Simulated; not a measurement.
**ReS2: a trial structure relaxed**

Aim: relax ReS2 from this start, structure listed in a database for this formula (P-1, No. 2), and see where it ends.

Computed with an electronic-structure code (DFT PBE, scalar-relativistic, plane waves, PAW, unless a step's input says otherwise).

## (1) The system as given

It takes space group P-1 (No. 2, triclinic). The conventional cell has a = 6.400 Å, b = 6.503 Å, c = 13.267 Å, α = 76.87°, β = 89.44°, γ = 61.10°. Re (site symmetry 1) is surrounded by 6 S at 2.31 to 2.53 Å. Re (site symmetry 1) has 6 S at 2.35 to 2.48 Å as nearest neighbours. Re (site symmetry 1) has 6 S at 2.35 to 2.47 Å as nearest neighbours. S (site symmetry 1) is surrounded by 3 Re at 2.45 to 2.48 Å. S (site symmetry 1) has 3 Re at 2.31 to 2.42 Å as nearest neighbours. S (site symmetry 1) has 3 Re at 2.37 to 2.53 Å as nearest neighbours. S (site symmetry 1) has 3 Re at 2.35 Å as nearest neighbours. Only part of the 12 independent sites is listed.

As a file:

```cif
data_structure
_symmetry_space_group_name_H-M 'P 1'
_symmetry_Int_Tables_number 1
_cell_length_a 6.3995
_cell_length_b 6.5033
_cell_length_c 13.2672
_cell_angle_alpha 76.873
_cell_angle_beta 89.436
_cell_angle_gamma 61.103
_cell_volume 467.53
loop_
_atom_site_label
_atom_site_type_symbol
_atom_site_fract_x
_atom_site_fract_y
_atom_site_fract_z
_atom_site_occupancy
Re1 Re 0.18821 0.06573 0.24592 1
Re2 Re 0.31348 0.43728 0.25336 1
Re3 Re 0.76209 0.03885 0.24867 1
Re4 Re 0.68652 0.56272 0.74664 1
Re5 Re 0.81179 0.93427 0.75408 1
Re6 Re 0.26039 0.53585 0.74939 1
Re7 Re 0.73961 0.46415 0.25061 1
Re8 Re 0.23791 0.96115 0.75133 1
S1 S 0.90890 0.71047 0.15733 1
S2 S 0.59949 0.78042 0.87170 1
S3 S 0.36981 0.74661 0.14445 1
S4 S 0.13900 0.72891 0.88571 1
S5 S 0.35932 0.76817 0.61496 1
S6 S 0.13192 0.75632 0.35486 1
S7 S 0.63019 0.25339 0.85555 1
S8 S 0.86808 0.24368 0.64514 1
S9 S 0.10116 0.28333 0.37105 1
S10 S 0.59281 0.79251 0.34196 1
S11 S 0.09110 0.28953 0.84267 1
S12 S 0.40719 0.20749 0.65804 1
S13 S 0.86100 0.27109 0.11429 1
S14 S 0.64068 0.23183 0.38504 1
S15 S 0.40051 0.21958 0.12830 1
S16 S 0.89884 0.71667 0.62895 1
```

## (2) Quick check of gap, pressure and forces

input.yaml reads:

```yaml
crystal:
  lattice:
    - [6.3995039791, 0.0, 0.0]
    - [3.1426413637, 5.6935693714, 0.0]
    - [0.1305521424, 3.3696191671, 12.8315308731]
  atoms:
    - { symbol: Re, position: [0.18820557, 0.06572826, 0.24591645], spin: 1.0 }
    - { symbol: Re, position: [0.31348089, 0.43727747, 0.25336418], spin: 1.0 }
    - { symbol: Re, position: [0.76208566, 0.03885366, 0.2486674], spin: 1.0 }
    - { symbol: Re, position: [0.68651911, 0.56272253, 0.74663582], spin: 1.0 }
    - { symbol: Re, position: [0.81179443, 0.93427174, 0.75408355], spin: 1.0 }
    - { symbol: Re, position: [0.2603945, 0.53584692, 0.74939054], spin: 1.0 }
    - { symbol: Re, position: [0.7396055, 0.46415308, 0.25060946], spin: 1.0 }
    - { symbol: Re, position: [0.23791434, 0.96114634, 0.7513326], spin: 1.0 }
    - { symbol: S, position: [0.90889907, 0.71047418, 0.15732994] }
    - { symbol: S, position: [0.59948568, 0.78042134, 0.87170112] }
    - { symbol: S, position: [0.36981381, 0.7466061, 0.14445242] }
    - { symbol: S, position: [0.13900322, 0.72891192, 0.88570891] }
    - { symbol: S, position: [0.3593166, 0.76816673, 0.61495772] }
    - { symbol: S, position: [0.13192326, 0.75631768, 0.35485787] }
    - { symbol: S, position: [0.63018619, 0.2533939, 0.85554758] }
    - { symbol: S, position: [0.86807674, 0.24368232, 0.64514213] }
    - { symbol: S, position: [0.1011616, 0.2833301, 0.37104586] }
    - { symbol: S, position: [0.59280758, 0.79250524, 0.34195826] }
    - { symbol: S, position: [0.09110093, 0.28952582, 0.84267006] }
    - { symbol: S, position: [0.40719242, 0.20749476, 0.65804174] }
    - { symbol: S, position: [0.86099678, 0.27108808, 0.11429109] }
    - { symbol: S, position: [0.6406834, 0.23183327, 0.38504228] }
    - { symbol: S, position: [0.40051432, 0.21957866, 0.12829888] }
    - { symbol: S, position: [0.8988384, 0.7166699, 0.62895414] }
basis:
  ecutwfc: 420
kpoints:
  mp_grid: { grid: [4, 4, 2] }
hamiltonian:
  xc: pbe
scf:
  occupations: { method: gaussian, width: 0.1 }
  lower_state_search: "off"
output:
  forces: true
  stress: true
  eigenvalues: true
  populations: true
magnetization:
  spin_polarized: true
```

Command:

```console
$ dft run input.yaml --threads 8 --pin off --max-ram 20480MiB --backend cpu --events-out ev --progress --plain --runs-dir out
```

Output, shortened:

```text
Warning: RAYON_NUM_THREADS=8 ignored (pool sized by the plan → 8); use --threads N
[...]
Pseudopotentials: kind: paw
Pseudopotential: Re, paw, valence charge 15, recommended cutoff 420 eV (normal), Re.paw
Pseudopotential: S, paw, valence charge 6, recommended cutoff 420 eV (normal), S.paw
Functional definition: PBE
[...]
Crystal: 24 atoms, lattice volume = 467.530 Å³
Basis set: ecut = 420 eV, 9145 PW (Γ), exchange–correlation on 90×90×180 points (8 copies of the dense FFT grid, shifted against one another)
Bands: 136, of which v1, the nominal top of the filled ones, is band 108 counted from 1 (107 counted from 0)
Symmetry: 2 space group operations
Space group: P-1 (ITA 2), of the structure as read, at distance tolerance 7.8e-5 Å
Magnetic group: BNS 2.4 (UNI 4), of the structure as read, at distance tolerance 7.8e-5 Å
k-points: 20 of 32
[...]
WARN: the starting moments were not kept: the SCF closed with an absolute magnetisation of 3.0e-5 μB, where they sum to 8 μB in size (8 sites). That is at most 0.1 of that sum. Measured as dr2_m measures the in/out step, that magnetisation stands 1.5e-11 eV from none, at or under the [...]
--- Löwdin populations: 24 sites ---
  site symbol       q [e]    m [muB]
     0     Re     14.4822     0.0000
     1     Re     14.4821     0.0000
     2     Re     14.4745    -0.0000
     3     Re     14.4821     0.0000
     4     Re     14.4822     0.0000
     5     Re     14.4745    -0.0000
     6     Re     14.4745    -0.0000
     7     Re     14.4745    -0.0000
     8      S      6.2659     0.0000
     9      S      6.0902     0.0000
    10      S      6.1591     0.0000
    11      S      6.0410     0.0000
    12      S      6.0414     0.0000
    13      S      6.1593     0.0000
    14      S      6.1591     0.0000
    15      S      6.1593     0.0000
    16      S      6.0906     0.0000
    17      S      6.2659     0.0000
    18      S      6.2659     0.0000
    19      S      6.2659     0.0000
    20      S      6.0410     0.0000
    21      S      6.0414     0.0000
    22      S      6.0902     0.0000
    23      S      6.0906     0.0000
  spilling = 0.009012 (of n_electrons = 216.000000)
```

It took 40 s on 8 threads of Intel Xeon Platinum 8259CL at 2.50GHz (Skylake/Cascade Lake), shared host; peak memory 3.7 GiB.

Per atom:

| atom | Löwdin electrons |
| --- | --- |
| Re1 | 14.48 |
| Re2 | 14.48 |
| Re3 | 14.47 |
| Re4 | 14.48 |
| Re5 | 14.48 |
| Re6 | 14.47 |
| Re7 | 14.47 |
| Re8 | 14.47 |
| S9 | 6.27 |
| S10 | 6.09 |
| S11 | 6.16 |
| S12 | 6.04 |
| S13 | 6.04 |
| S14 | 6.16 |
| S15 | 6.16 |
| S16 | 6.16 |
| S17 | 6.09 |
| S18 | 6.27 |
| S19 | 6.27 |
| S20 | 6.27 |
| S21 | 6.04 |
| S22 | 6.04 |
| S23 | 6.09 |
| S24 | 6.09 |

The Löwdin counts miss 1.95 of the 216 electrons, which the atomic orbitals do not span, so they are no charges.

The probe gives pressure 1.6 GPa, largest force 0.22 eV/Å, gap on this mesh 1.28 eV. By this gap the next run takes a mesh of 6×6×2 and a smearing of 0.02 eV.

[end of part 1 of 3]
